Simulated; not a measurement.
# CH₅GaS₂: reading failed and doubtful runs

3 inputs were typed for CH₅GaS₂. Each is run as it stands; the log then has to tell whether the result can be used.

The runs use an electronic-structure code, Gaussian basis; the settings change from run to run.

**1. The relaxed structure**

An earlier PBE0-D4 in a triple-zeta def2 set relaxation fixed the geometry.

9 atoms, charge 0, spin multiplicity 1.

Atoms are counted from 1 here; the program's logs count them from 0.

Bond lengths: C1–Ga2 1.955 Å, C1–H5 1.092 Å, C1–H6 1.092 Å, C1–H7 1.090 Å, Ga2–S3 2.203 Å, Ga2–S4 2.207 Å, S3–H8 1.343 Å, S4–H9 1.343 Å. Angles: Ga2–C1–H5 109.8°, Ga2–C1–H6 110.1°, Ga2–C1–H7 110.9°, H5–C1–H6 108.1°, H5–C1–H7 108.9°, H6–C1–H7 109.0°, C1–Ga2–S3 121.5°, C1–Ga2–S4 123.6°, S3–Ga2–S4 114.9°, Ga2–S3–H8 94.7°, Ga2–S4–H9 94.1°.

As a file:

```mol
CH5GaS2
  3D, bonds by distance, orders not assigned

  9  8  0  0  0  0  0  0  0  0999 V2000
    0.0961    1.1574   -0.9657 C   0  0
    0.1485   -0.3985    0.2177 Ga  0  0
    1.8465   -1.8021    0.2002 S   0  0
   -1.4530   -0.8959    1.6526 S   0  0
   -0.7382    1.0630   -1.6639 H   0  0
   -0.0519    2.0680   -0.3821 H   0  0
    1.0225    1.2459   -1.5336 H   0  0
    1.3392   -2.6016    1.1527 H   0  0
   -2.2098    0.1638    1.3222 H   0  0
  1  2  8  0
  2  3  8  0
  2  4  8  0
  1  5  8  0
  1  6  8  0
  1  7  8  0
  3  8  8  0
  4  9  8  0
M  END
```

**2. Try 1**

The input, in.yaml:

```yaml
crystal:
  periodic: [false, false, false]
  atoms:
    - {symbol: C, position_ang: [0.257335, 1.323568, -1.099601]}
    - {symbol: Ga, position_ang: [0.230847, -0.493905, 0.084715]}
    - {symbol: S, position_ang: [1.650989, -1.755061, 0.378029]}
    - {symbol: S, position_ang: [-1.582880, -0.842830, 1.645158]}
    - {symbol: H, position_ang: [-0.547362, 1.244928, -1.975703]}
    - {symbol: H, position_ang: [-0.173584, 2.105199, -0.597890]}
    - {symbol: H, position_ang: [0.781688, 0.909095, -1.663763]}
    - {symbol: H, position_ang: [1.308050, -2.644777, 1.190085]}
    - {symbol: H, position_ang: [-2.135859, 0.071557, 1.392931]}
basis:
  gaussian: {orbitals: def2-SVPD, final_grid: {core_spheres: 1, valence_spheres: 1, degree: 5}}
total_charge: -1
magnetization: {spin_polarized: true, initial_magnetization: 1}
hamiltonian: {xc: {name: PBE}}
output: {forces: true}
```

Started as:

```console
dft run in.yaml --threads 4 --pin off --events-out ev --progress --plain --max-ram 10444MiB
```

The log of the run, shortened:

```text
Functional definition: PBE
  name "PBE"
  cite "Perdew, Burke & Ernzerhof, Phys. Rev. Lett. 77, 3865 (1996) doi:10.1103/PhysRevLett.77.3865"
  parent pbe
[...]
1444 factors; their error is unknown
[...]
mean field -75141.89396943 eV, -2761.4136703716 hartree, gradient 8.1e-5 eV, S^2 0.756014; 2 other end points of the search recorded, 0 dependent functions left out
[...]
reference -75141.89398876 eV, -2761.4136710817 hartree; 38, 37 occupied and 114, 115 virtual orbitals, 1444 factors
Total energy: -75141.89398876 eV, -2761.4136710817 hartree
Atom 0 at     0.257335     1.323568    -1.099601 Å, force    -5.929012     9.314823    -0.030770 eV/Å
Atom 1 at     0.230847    -0.493905     0.084715 Å, force   -10.689631    -1.489898     4.004722 eV/Å
Atom 2 at     1.650989    -1.755061     0.378029 Å, force    10.922684    -2.903616    -3.098347 eV/Å
Atom 3 at    -1.582880    -0.842830     1.645158 Å, force    16.732430   -17.777833     1.730378 eV/Å
Atom 4 at    -0.547362     1.244928    -1.975703 Å, force     0.735326    -0.813548     2.058353 eV/Å
Atom 5 at    -0.173584     2.105199    -0.597890 Å, force     0.287430     2.737976     1.962132 eV/Å
Atom 6 at     0.781688     0.909095    -1.663763 Å, force     9.211232    -3.532838   -10.718433 eV/Å
Atom 7 at     1.308050    -2.644777     1.190085 Å, force    -3.086975    -3.134688     4.890335 eV/Å
Atom 8 at    -2.135859     0.071557     1.392931 Å, force   -18.183486    17.599622    -0.798370 eV/Å
Dipole moment:     0.332871    -0.486761     0.147757 e Å
```

It took 3.1 s on 4 threads of Intel Xeon Platinum 8175M at 2.50GHz, shared host; peak memory 0.39 GiB.

**Diagnosis.** The run converged, but a converged run isn't a right one. The integration grid is far too coarse. It also asks for charge -1 and multiplicity 2, another species or state than the molecule above. Its coordinates are also moved off the relaxed structure (shortest distance 0.87 Å, against 1.09 Å), and have to be restored too. Its energy carries the error of the grid. Fix: drop final_grid and take the default grid, and set charge and spin to those of the species named.

**3. Try 2**

The input, in.yaml:

```yaml
crystal:
  periodic: [false, false, false]
  atoms:
    - {symbol: C, position_ang: [0.096139, 1.157377, -0.965677]}
    - {symbol: Xx, position_ang: [0.148490, -0.398470, 0.217696]}
    - {symbol: S, position_ang: [1.846550, -1.802116, 0.200163]}
    - {symbol: S, position_ang: [-1.452988, -0.895921, 1.652557]}
    - {symbol: H, position_ang: [-0.738164, 1.062976, -1.663892]}
    - {symbol: H, position_ang: [-0.051929, 2.068031, -0.382149]}
    - {symbol: H, position_ang: [1.022511, 1.245898, -1.533580]}
    - {symbol: H, position_ang: [1.339237, -2.601556, 1.152680]}
    - {symbol: H, position_ang: [-2.209845, 0.163781, 1.322191]}
basis:
  gaussian: {orbitals: def2-TZVPP}
hamiltonian: {xc: {name: r2SCAN50}, dispersion: d3bj}
output: {forces: true}
```

Launched as before.

The log of the run:

```text
Error: YAML parse error: error: line 5 column 16: `Xx` is not an element symbol (H … Og, case-exact)
 --> <input>:5:16
  |
3 |   atoms:
4 |     - {symbol: C, position_ang: [0.096139, 1.157377, -0.965677]}
5 |     - {symbol: Xx, position_ang: [0.148490, -0.398470, 0.217696]}
  |                ^ `Xx` is not an element symbol (H … Og, case-exact)
6 |     - {symbol: S, position_ang: [1.846550, -1.802116, 0.200163]}
7 |     - {symbol: S, position_ang: [-1.452988, -0.895921, 1.652557]}
  |
```

Wall time 0.05 s (4 threads of Intel Xeon Platinum 8175M at 2.50GHz, shared host).

**Diagnosis.** The program refused the input. An element symbol is wrong. Cure: correct the symbol.

**4. Try 3**

The input, in.yaml:

```yaml
crystal:
  periodic: [false, false, false]
  atoms:
    - {symbol: C, position_ang: [0.096139, 1.157377, -0.965677]}
    - {symbol: Ga, position_ang: [0.148490, -0.398470, 0.217696]}
    - {symbol: S, position_ang: [1.846550, -1.802116, 0.200163]}
    - {symbol: S, position_ang: [-1.452988, -0.895921, 1.652557]}
    - {symbol: H, position_ang: [-0.738164, 1.062976, -1.663892]}
    - {symbol: H, position_ang: [-0.051929, 2.068031, -0.382149]}
    - {symbol: H, position_ang: [1.022511, 1.245898, -1.533580]}
    - {symbol: H, position_ang: [1.339237, -2.601556, 1.152680]}
    - {symbol: H, position_ang: [-2.209845, 0.163781, 1.322191]}
basis:
  gaussian: {orbitals: LANL2DZ}
magnetization: {spin_polarized: true, initial_magnetization: 0}
hamiltonian: {xc: {name: r2SCAN0}, dispersion: d4}
accuracy: high
```

The command is unchanged.

The log of the run:

```text
Error: <dir> can't be read: No such file or directory (os error 2)
```

Wall time 0.05 s (4 threads of Intel Xeon Platinum 8175M at 2.50GHz, shared host).

What is wrong: Nothing was computed: the input was turned down at the start. It says: «<dir> can't be read: No such file or directory (os error 2)» No basis of that name is known. The cure: name a listed orbital basis.

**5. How the tries ended**

```tsv
try	level	ended	cause	time
1	PBE/def2-SVPD	converged	the integration grid is far too coarse	3.1 s
2	r2SCAN50/def2-TZVPP	refused	an element symbol is wrong	0.05 s
3	r2SCAN0/LANL2DZ	refused	no basis of that name is known	0.05 s
```

1 converged, 2 refused. A refusal costs next to no computing time. The dangerous case is the input that converges on a wrong geometry, charge, spin, basis or grid: often only a look at the input shows it.
